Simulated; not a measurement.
# La3Pt4: structure and electronic properties

The task, for La3Pt4: relax cell and atoms and compute bands, density of states and charges.

Computed with an electronic-structure code (DFT PBEsol, scalar-relativistic, plane waves, PAW, unless a step's input says otherwise).

**1. The starting structure**

Symmetry: R-3, No. 148, trigonal system. Conventional cell: a = 13.918 Å, b = 13.918 Å, c = 5.841 Å, α = 90.00°, β = 90.00°, γ = 120.00°. La (site symmetry 1) is surrounded by 9 Pt at 2.94 to 3.42 Å. Around Pt (site symmetry -3) lie 2 Pt at 2.92 Å and 6 La at 3.01 Å. Around Pt (site symmetry -3) lie 2 Pt at 2.92 Å and 6 La at 3.06 Å. Pt (site symmetry 1) has 7 La at 2.94 to 3.42 Å and 3 Pt at 2.95 to 3.04 Å in its first shell of neighbours.

As a file:

```
CELL_PARAMETERS angstrom
6.95876 4.01764 1.94704
-6.95876 4.01764 1.94704
0.00000 -8.03529 1.94704
ATOMIC_POSITIONS crystal
La 0.03319 0.40814 0.28328
La 0.28328 0.03319 0.40814
La 0.40814 0.28328 0.03319
La 0.96681 0.59186 0.71672
La 0.71672 0.96681 0.59186
La 0.59186 0.71672 0.96681
Pt 0.00000 0.00000 0.00000
Pt 0.50000 0.50000 0.50000
Pt 0.05815 0.22227 0.55856
Pt 0.55856 0.05815 0.22227
Pt 0.22227 0.55856 0.05815
Pt 0.94185 0.77773 0.44144
Pt 0.44144 0.94185 0.77773
Pt 0.77773 0.44144 0.94185
```

The structure comes from the Materials Project (structure only).

**2. Quick check of gap, pressure and forces**

Contents of input.yaml:

```yaml
crystal:
  lattice:
    - [6.9587630814, 4.0176437383, 1.9470371795]
    - [-6.9587630814, 4.0176437383, 1.9470371795]
    - [0.0, -8.0352874765, 1.9470371795]
  atoms:
    - { symbol: La, position: [0.03319489, 0.40814025, 0.28328285] }
    - { symbol: La, position: [0.28328285, 0.03319489, 0.40814025] }
    - { symbol: La, position: [0.40814025, 0.28328285, 0.03319489] }
    - { symbol: La, position: [0.96680511, 0.59185975, 0.71671715] }
    - { symbol: La, position: [0.71671715, 0.96680511, 0.59185975] }
    - { symbol: La, position: [0.59185975, 0.71671715, 0.96680511] }
    - { symbol: Pt, position: [0.0, 0.0, 0.0] }
    - { symbol: Pt, position: [0.5, 0.5, 0.5] }
    - { symbol: Pt, position: [0.05815179, 0.22227102, 0.55856418] }
    - { symbol: Pt, position: [0.55856418, 0.05815179, 0.22227102] }
    - { symbol: Pt, position: [0.22227102, 0.55856418, 0.05815179] }
    - { symbol: Pt, position: [0.94184821, 0.77772898, 0.44143582] }
    - { symbol: Pt, position: [0.44143582, 0.94184821, 0.77772898] }
    - { symbol: Pt, position: [0.77772898, 0.44143582, 0.94184821] }
basis:
  ecutwfc: 420
kpoints:
  mp_grid: { grid: [3, 3, 3] }
hamiltonian:
  xc: pbesol
scf:
  occupations: { method: gaussian, width: 0.1 }
output:
  forces: true
  stress: true
  eigenvalues: true
```

Command:

```console
dft run input.yaml --threads 8 --pin off --max-ram 22528MiB --backend cpu --events-out ev --progress --plain --runs-dir out
```

The program printed (excerpt; [...] marks lines left out):

```text
Warning: RAYON_NUM_THREADS=8 ignored (pool sized by the plan → 8); use --threads N
[...]
Pseudopotentials: kind: paw
Pseudopotential: La, paw, valence charge 11, recommended cutoff 420 eV (normal), La.paw
Pseudopotential: Pt, paw, valence charge 18, recommended cutoff 420 eV (normal), Pt.paw
Functional definition: PBEsol
[...]
Crystal: 14 atoms, lattice volume = 326.610 Å³
Basis set: ecut = 420 eV, 6391 PW (Γ), exchange–correlation on 120×120×120 points (8 copies of the dense FFT grid, shifted against one another)
Bands: 126, of which v1, the nominal top of the filled ones, is band 105 counted from 1 (104 counted from 0)
Symmetry: 6 space group operations
Space group: R-3 (ITA 148), of the structure as read, at distance tolerance 6.9e-5 Å
k-points: 6 of 27
[...]
SCF iter   1: F=—  HF=-136053.069851 eV  |F-HF|=—  |Δ(HF+E_count)|=         —  Δρ=5.21e-3  dr2=1.05e-1  ethr=1.77e-3  ⟨swp⟩=7.5  Hψ=3361  notcnv=0
[...]
SCF iter   9: F=-136053.056135 eV  HF=-136053.056135 eV  |F-HF|=4.60e-9  |Δ(HF+E_count)|=   1.60e-8  Δρ=1.36e-6  dr2=9.81e-9  ethr=4.76e-11  ⟨swp⟩=15.7  Hψ=3695  notcnv=0
[...]
SCF converged after 9 iterations
Free energy (F): -136053.056135 eV
[...]
E sigma→0 (E₀):  -136053.033448 eV
Entropy (-TS):   -0.045375 eV (-3.241 meV/atom)
Fermi energy:    15.904548 eV
[...]
--- Forces (eV/Å), atoms counted from 1 ---
  atom   1  La    -0.10736536     0.00751019    -0.03135604
  atom   2  La     0.04717866    -0.09673623    -0.03135604
  atom   3  La     0.06018670     0.08922604    -0.03135604
  atom   4  La     0.10736536    -0.00751019     0.03135604
  atom   5  La    -0.04717866     0.09673623     0.03135604
  atom   6  La    -0.06018670    -0.08922604     0.03135604
  atom   7  Pt     0.00000000     0.00000000     0.00000000
  atom   8  Pt    -0.00000000     0.00000000     0.00000000
[...]
--- Stress (GPa, compression-positive) ---
       -3.635198      -0.000000      -0.000000
        0.000000      -3.635198      -0.000000
       -0.000000      -0.000000      -4.724993
  P = ⅓ Tr σ = -3.9985 GPa (-39.985 kbar)
--- Band table (eV; the first three rows and the last of 6) ---
[...]
```

Wall time 3.9 s (8 threads of Intel Xeon at 2.70GHz, shared host); peak memory 1.5 GiB.

From the probe: pressure -4.0 GPa, largest force 0.11 eV/Å, gap on this mesh none (metal). By this gap the next run takes a mesh of 9×9×9.

**3. Relaxing cell and atoms**

input.yaml: that of step 2 with these lines changed.

```diff
@@ -23,3 +23,3 @@
 kpoints:
-  mp_grid: { grid: [3, 3, 3] }
+  mp_grid: { grid: [9, 9, 9] }
 hamiltonian:
@@ -32 +32,10 @@
   eigenvalues: true
+  write_density: true
+  write_potential: true
+  elf: true
+  volumetric_format: npy
+relax:
+  adjacent_minimum: "off"
+  f_tol: 0.005
+  max_steps: 80
+  cell: { stress_tol: 0.05 }
```

Command:

```console
dft run input.yaml --threads 8 --pin off --max-ram 22528MiB --backend cpu --events-out ev --progress --plain --runs-dir out
```

The program printed:

```text
Warning: RAYON_NUM_THREADS=8 ignored (pool sized by the plan → 8); use --threads N
Engine: dft, x86_64-unknown-linux-gnu
Pseudopotentials: kind: paw
Pseudopotential: La, paw, valence charge 11, recommended cutoff 420 eV (normal), La.paw
Pseudopotential: Pt, paw, valence charge 18, recommended cutoff 420 eV (normal), Pt.paw
Functional definition: PBEsol
  exchange = pbesol_x
  correlation = pbesol_c
Crystal: 14 atoms, lattice volume = 326.610 Å³
Basis set: ecut = 420 eV, 6391 PW (Γ), exchange–correlation on 120×120×120 points (8 copies of the dense FFT grid, shifted against one another)
Bands: 126, of which v1, the nominal top of the filled ones, is band 105 counted from 1 (104 counted from 0)
Symmetry: 6 space group operations
Space group: R-3 (ITA 148), of the structure as read, at distance tolerance 6.9e-5 Å
k-points: 125 of 729
Non-local potential: La, projectors of the file, l = 0: 3, l = 1: 2, l = 2: 2, l = 3: 3
Non-local potential: Pt, projectors of the file, l = 0: 3, l = 1: 2, l = 2: 2, l = 3: 1
PAW form: soft (Blöchl's): semilocal exchange-correlation on the pseudo side does not see the compensation charge
PAW frozen core: La, regenerated for the run's functional, and the local potential with it (the file was generated under x = pbe(κ = 0.804, μ = 0.2195149727645171), c = pbe(β = 0.06672455060314922))
PAW frozen core: Pt, regenerated for the run's functional, and the local potential with it (the file was generated under x = pbe(κ = 0.804, μ = 0.2195149727645171), c = pbe(β = 0.06672455060314922))
PAW one-centre angular grid: La, 590 points (default); XC on 64 Gauss nodes
PAW one-centre angular grid: Pt, 590 points (default); XC on 64 Gauss nodes
Initial density: superposition of atomic densities (neutral atoms: chi_scale 0, normalization atom), corrected by the library's trained network
Initial wavefunctions: pseudopotential atomic-orbital guess
Functional: x = pbesol(κ = 0.804, μ = 0.12345679012345678), c = pbesol(β = 0.046)
SCF iter   1: F=—  HF=-136052.934455 eV  |F-HF|=—  |Δ(HF+E_count)|=         —  Δρ=4.67e-3  dr2=6.36e-2  ethr=1.77e-3  ⟨swp⟩=7.8  Hψ=70166  notcnv=0
preconditioner: auto → Kerker (q_TF=auto, 2.535 Å⁻¹)  [metal: Δε(μ)=0.001 eV  Ē_g=8.045 eV  σ=0.100 eV  W_gap=0.01  n_scr=96 (ndim 8)  ℏωp=23.8 eV  f_vac=0.000  D(μ)=6.43/eV (n_scr^D=42)]
SCF iter   2: F=—  HF=-136052.927266 eV  |F-HF|=—  |Δ(HF+E_count)|=   7.19e-3  Δρ=2.04e-3  dr2=6.28e-3  ethr=3.03e-5  ⟨swp⟩=2.1  Hψ=31352  notcnv=0  defer=15
SCF iter   3: F=—  HF=-136052.927921 eV  |F-HF|=—  |Δ(HF+E_count)|=   6.55e-4  Δρ=1.05e-3  dr2=1.93e-3  ethr=2.99e-6  ⟨swp⟩=1.1  Hψ=14170  notcnv=0  defer=15
SCF iter   4: F=—  HF=-136052.928151 eV  |F-HF|=—  |Δ(HF+E_count)|=   2.30e-4  Δρ=1.47e-4  dr2=9.59e-5  ethr=9.18e-7  ⟨swp⟩=2.3  Hψ=21733  notcnv=0  defer=15
SCF iter   5: F=—  HF=-136052.928725 eV  |F-HF|=—  |Δ(HF+E_count)|=   5.74e-4  Δρ=7.75e-5  dr2=2.72e-5  ethr=4.56e-8  ⟨swp⟩=2.0  Hψ=27259  notcnv=0  defer=15
SCF iter   6: F=—  HF=-136052.928721 eV  |F-HF|=—  |Δ(HF+E_count)|=   3.54e-6  Δρ=1.81e-5  dr2=2.19e-6  ethr=1.30e-8  ⟨swp⟩=2.0  Hψ=25904  notcnv=0  defer=15
SCF iter   7: F=—  HF=-136052.928721 eV  |F-HF|=—  |Δ(HF+E_count)|=   2.51e-7  Δρ=5.76e-6  dr2=2.67e-7  ethr=1.04e-9  ⟨swp⟩=2.0  Hψ=26877  notcnv=0  defer=15
SCF iter   8: F=-136052.928721 eV  HF=-136052.928721 eV  |F-HF|=3.53e-8  |Δ(HF+E_count)|=   2.88e-8  Δρ=3.00e-6  dr2=4.64e-8  ethr=4.76e-11  ⟨swp⟩=18.7  Hψ=130204  notcnv=0
SCF 1 converged in 8 iterations: F = -136052.928721 eV  dr2 = 4.64e-8
relax step   1: F+E_penalty+E_count = -136052.92872101 eV  Δ(F+E_penalty+E_count) = +0.000e0 eV  max|allowed force component| = 3.994e-2 eV/Å  Δτ_max = 0.0000 Å  P = -3.794 GPa  Ω = 326.610 Å³  (8 SCF iters, dr2 threshold 1.00e-7 eV, accepted)
[... 16 lines left out ...]
relax step   2: F+E_penalty+E_count = -136052.52234219 eV  Δ(F+E_penalty+E_count) = +4.064e-1 eV  max|allowed force component| = 1.888e-1 eV/Å  Δτ_max = 0.0269 Å  P = +9.030 GPa  Ω = 292.425 Å³  energy of the carried Pulay correction = +4.874e-3 eV  (8 SCF iters, dr2 threshold 1.40e-6 eV, rejected (line search))
[... 17 lines left out ...]
relax step   3: F+E_penalty+E_count = -136053.08291728 eV  Δ(F+E_penalty+E_count) = -1.542e-1 eV  max|allowed force component| = 4.258e-2 eV/Å  Δτ_max = 0.0150 Å  P = -0.479 GPa  Ω = 315.432 Å³  energy of the carried Pulay correction = +1.536e-3 eV  (12 SCF iters, accepted)
[... 12 lines left out ...]
relax step   4: F+E_penalty+E_count = -136053.08619707 eV  Δ(F+E_penalty+E_count) = -3.280e-3 eV  max|allowed force component| = 1.859e-2 eV/Å  Δτ_max = 0.0132 Å  P = -0.016 GPa  Ω = 313.924 Å³  energy of the carried Pulay correction = +1.748e-3 eV  (6 SCF iters, dr2 threshold 7.24e-7 eV, accepted)
[... 10 lines left out ...]
relax step   5: F+E_penalty+E_count = -136053.08663039 eV  Δ(F+E_penalty+E_count) = -4.333e-4 eV  max|allowed force component| = 1.179e-3 eV/Å  Δτ_max = 0.0061 Å  P = -0.003 GPa  Ω = 313.935 Å³  energy of the carried Pulay correction = +1.746e-3 eV  (6 SCF iters, dr2 threshold 2.16e-8 eV, accepted)
[... 9 lines left out ...]
relax step   6: F+E_penalty+E_count = -136053.08468103 eV  Δ(F+E_penalty+E_count) = +1.949e-3 eV  max|allowed force component| = 1.166e-3 eV/Å  Δτ_max = 0.0000 Å  P = +0.002 GPa  Ω = 313.935 Å³  stress off target by 5.76e-3 GPa  SCF on the basis re-selected at this cell (its energy is not comparable with the rows above)  (5 SCF iters)
basis re-selected at this cell: Δ(F+E_penalty+E_count) = +1.949e-3 eV, ΔP = +0.005 GPa vs the last step (what re-selecting the basis moved, of the pressure what is left beyond the Pulay correction that the steps carried, after the strain that the cell walked since its last selection, with what the two solves' SCF thresholds leave and, on support functions, any second-order correction that the steps lacked; it is no measure of the basis error at this ecutwfc). This SCF's stress stands 5.76e-3 GPa from its target on what of the cell is left free (relax.cell.stress_tol is 5.00e-2 GPa) and its largest allowed force component is 1.17e-3 eV/Å (relax.f_tol is 5.00e-3 eV/Å): within both
SCF converged after 5 iterations
Free energy (F): -136053.084681 eV
Harris-Foulkes:  -136053.084681 eV  (|F-HF|=5.82e-11)
Internal energy: -136053.052397 eV  (E = F + TS)
E sigma→0 (E₀):  -136053.068539 eV
Entropy (-TS):   -0.032284 eV (-2.306 meV/atom)
Fermi energy:    16.623622 eV
--- Per-component energies (eV) ---
  E_band       = -1857.950718
  E_kinetic    = 6291.243651
  E_local      = -18616.499648  (includes V_loc(G=0)·N_el)
  E_nonlocal   = 2216.855239
  E_hartree    = 7156.022208
  E_xc         = -2922.929259
  E_vxc        = -3315.683058  (∫ρ·V_xc dr)
  E_paw        = -106516.688118  (= ΣΔE_a)
  E_vpaw       = -2745.912912  (= ΣTr[D̂ρ^β])
  E_aug_tail   = 0.001503  (compensation charges beyond the density's cutoff)
  E_ewald      = -23664.370879
  E_core_change = 3.312906  (= ΣΔE_core)
  E_smearing   = -0.032284  (= −TS)
  E_closure    = 0.000000  (closes the sum)
  Σ components = -136053.084681   (vs F -136053.084681, Δ=0.00e0)
--- Forces (eV/Å), atoms counted from 1 ---
  atom   1  La     0.00061755     0.00098991     0.00003968
  atom   2  La    -0.00116606     0.00003986     0.00003968
  atom   3  La     0.00054851    -0.00102977     0.00003968
  atom   4  La    -0.00061755    -0.00098991    -0.00003968
  atom   5  La     0.00116606    -0.00003986    -0.00003968
  atom   6  La    -0.00054851     0.00102977    -0.00003968
  atom   7  Pt     0.00000000     0.00000000    -0.00000000
  atom   8  Pt     0.00000000     0.00000000    -0.00000000
  atom   9  Pt     0.00025266    -0.00044676     0.00037707
  atom  10  Pt     0.00026058     0.00044219     0.00037707
  atom  11  Pt    -0.00051323     0.00000457     0.00037707
  atom  12  Pt    -0.00025266     0.00044676    -0.00037707
  atom  13  Pt    -0.00026058    -0.00044219    -0.00037707
  atom  14  Pt     0.00051323    -0.00000457    -0.00037707
  max |Σ_I F_I| component: 6.88e-18 eV/Å
--- Stress (GPa, compression-positive) ---
        0.000421      -0.000000      -0.000000
        0.000000       0.000421       0.000000
       -0.000000       0.000000       0.005757
  P = ⅓ Tr σ = 0.0022 GPa (0.022 kbar)
--- Band table (eV; the first three rows and the last of 125) ---
  k-point 0: bands = ["-81.8434", "-81.6492", "-81.4783", "-81.4759", "-81.4759", "-81.4755", "-81.4731", "-81.4731", "-36.0790", "-36.0483", "-36.0483", "-35.8444", "-35.8372", "-35.8372", "-35.7475", "-35.7475", "-35.7418", "-35.7326", "-35.7326", "-35.7238", "-35.6816", "-35.6816", "-35.6763", "-35.6646", "-35.6646", "-35.6516", "-35.6343", "-35.6327", "-35.6327", "-35.6153", "-35.6028", "-35.6028", "-15.6279", "-15.5272", "-15.5272", "-15.5065", "-15.5065", "-15.4666", "0.0097", "0.1656", "0.1656", "0.3225", "0.3418", "0.3571", "0.3571", "0.5612", "0.5612", "0.5774", "0.5774", "0.7137", "0.7601", "0.7601", "0.7920", "0.9036", "0.9584", "0.9584", "10.1225", "11.3585", "11.7512", "11.8521", "11.8521", "12.2216", "12.2216", "12.3739", "12.3739", "12.5170", "12.5576", "12.5576", "12.7028", "12.7028", "12.8212", "12.8575", "13.0099", "13.0099", "13.0489", "13.0489", "13.3954", "13.3954", "13.4375", "13.4717", "13.5363", "13.5363", "13.7033", "13.7033", "13.7867", "13.8436", "14.0754", "14.0754", "14.3078", "14.3078", "14.3222", "14.4364", "14.4364", "14.5235", "14.5758", "14.6421", "14.6421", "14.7741", "15.0062", "15.2895", "15.2895", "15.3302", "15.3302", "15.9815", "16.6782", "16.6782", "16.9840", "16.9840", "17.4625", "17.7873", "17.9605", "17.9605", "18.2566", "18.2566", "18.3694", "18.3949", "18.3949", "18.5326", "18.5326", "18.6361", "18.8029", "18.9010", "18.9260", "19.0659", "19.0659", "19.0680"]
[... 3 lines left out ...]
--- Relaxed structure (5 steps of the walk, 4 accepted, 1 SCFs on fresh bases) ---
  F+E_penalty+E_count = -136053.08468103 eV   max|allowed force component| = 1.166e-3 eV/Å   (the final SCF, on the basis selected at the relaxed cell)
  cell:  # Å, volume = 313.9346 Å³
    - [6.865572474782426, 3.9638401164729764, 1.9226270288583729]
    - [-6.865572474782426, 3.9638401164729764, 1.9226270288583729]
    - [-1.882545978923054e-18, -7.92768023289658, 1.922627028960165]
  atoms:
    - { symbol: La, position: [0.03148447838206547, 0.40717795302013926, 0.2842359651421395] }
    - { symbol: La, position: [0.28423596514213945, 0.03148447838206547, 0.40717795302013915] }
    - { symbol: La, position: [0.40717795302013915, 0.28423596514213945, 0.03148447838206561] }
    - { symbol: La, position: [0.9685155216179344, 0.5928220469798607, 0.7157640348578606] }
    - { symbol: La, position: [0.7157640348578607, 0.9685155216179345, 0.592822046979861] }
    - { symbol: La, position: [0.5928220469798606, 0.7157640348578604, 0.9685155216179344] }
    - { symbol: Pt, position: [-1.881159412377361e-20, -2.771467203167958e-20, -2.9045851807972306e-20] }
    - { symbol: Pt, position: [0.49999999999999994, 0.49999999999999994, 0.49999999999999994] }
    - { symbol: Pt, position: [0.05610540752759938, 0.22009472665840532, 0.5550345681112513] }
    - { symbol: Pt, position: [0.5550345681112514, 0.05610540752759935, 0.22009472665840535] }
    - { symbol: Pt, position: [0.2200947266584053, 0.5550345681112513, 0.05610540752759938] }
    - { symbol: Pt, position: [0.9438945924724008, 0.7799052733415948, 0.4449654318887488] }
    - { symbol: Pt, position: [0.44496543188874843, 0.9438945924724005, 0.7799052733415947] }
    - { symbol: Pt, position: [0.7799052733415945, 0.4449654318887485, 0.9438945924724004] }
```

It took 6 min on 8 threads of Intel Xeon at 2.70GHz, shared host; peak memory 4.4 GiB.

Step by step:

```csv
step,E - E(step 1) (eV/cell),largest force component (eV/Å),pressure (GPa),volume (Å³)
1,0.0000,0.0399,-3.79,326.61
2,0.4064,0.1888,9.03,292.42
3,-0.1542,0.0426,-0.48,315.43
4,-0.1575,0.0186,-0.02,313.92
5,-0.1579,0.0012,0.00,313.93
6,-0.1560,0.0012,0.00,313.93
```

Step 1 is the start. Step 6 repeats the geometry before it on a plane-wave basis chosen anew for that cell, so its energy need not be comparable with the rows above. Step 2 was tried and not accepted.

|  | before | after | change |
| --- | --- | --- | --- |
| a (Å) | 8.268 | 8.157 | -1.3 % |
| b (Å) | 8.268 | 8.157 | -1.3 % |
| c (Å) | 8.268 | 8.157 | -1.3 % |
| volume (Å³/atom) | 23.33 | 22.42 | -3.9 % |
| shortest distance (Å) | 2.921 | 2.884 | -1.3 % |
| space group (0.01 Å) | R-3 | R-3 | same |

Forces and stress were held to the start's 6 operations: a distortion of lower symmetry was not tested.

Density in a lattice plane of the grid's cell (edges 8.16 and 8.16 Å, at 0.031 of the third edge), which holds La.

Ten even steps from '0' (0.08 e/Å³) to '9' (11.28 e/Å³):
```
531000000000000000000014
000000000001332000000001
000000000014652000000000
000000000014530000000000
000000000011100000000000
000000000000000000111000
000000000000000001111000
000000000000000011111000
000000000000000001100000
000000011100000000000000
000001111100000000000000
000001111100000000000000
000001111000000000000000
000001100000022100000000
000000000001476300000000
000000000003897200000000
000000000014663000000000
243100000001210000000000
796200000000000000000003
984000000000000000000015
```
Columns run along the first of these edges and rows up along the second, over one cell in 24 and 20 even steps from the bottom left corner. Atoms in the plane (fractional): La at (0.28, 0.41).

ELF in the same plane.

Ten even steps from ' ' (0.01) to '@' (0.83):
```
##**====::..  ....::------========--::::--==++**
====--::..........----++**##**====--::::--====++
==--::....::::..::==++######**====::....::::----
::......::::....--==++####**====--....------::..
....::::::....::--====++++==--::..==%%@@@@##--..
..--------::::::------------::::**@@@@%%@@@@==..
::----------::::::::::----::..++@@%%--==@@@@--..
----------::................::##@@##++%%@@++..::
--::----::..::++####==..    ::##@@@@@@@@++::::--
::----::..++@@@@@@@@%%--    ..==####**--::------
----::..++@@##::++@@@@--  ......::....::--------
----::--@@%%..  ++@@##::::------::::::----====--
==::..++@@%%++**@@%%::::========----::----======
--....==%%@@@@@@**::::====++**++==--::::----====
::....::--++==::..::==++##%%##**==--::::::::::::
--------::......::--==**%%%%##**==--..........::
--======----::::----==**####**==--::..    ..::--
**####++==--::::--====++++==----::..    ..--====
%%%%##++==--::::--==------::------::....::====**
%%%%##====::....::::----::::----==--::::--==++##
```
Columns run along the first of these edges and rows up along the second, over one cell in 24 and 20 even steps from the bottom left corner. Atoms in the plane (fractional): La at (0.28, 0.41).

Both are smooth fields of the valence electrons: close to the nuclei they are not physical.

[end of part 1 of 2]
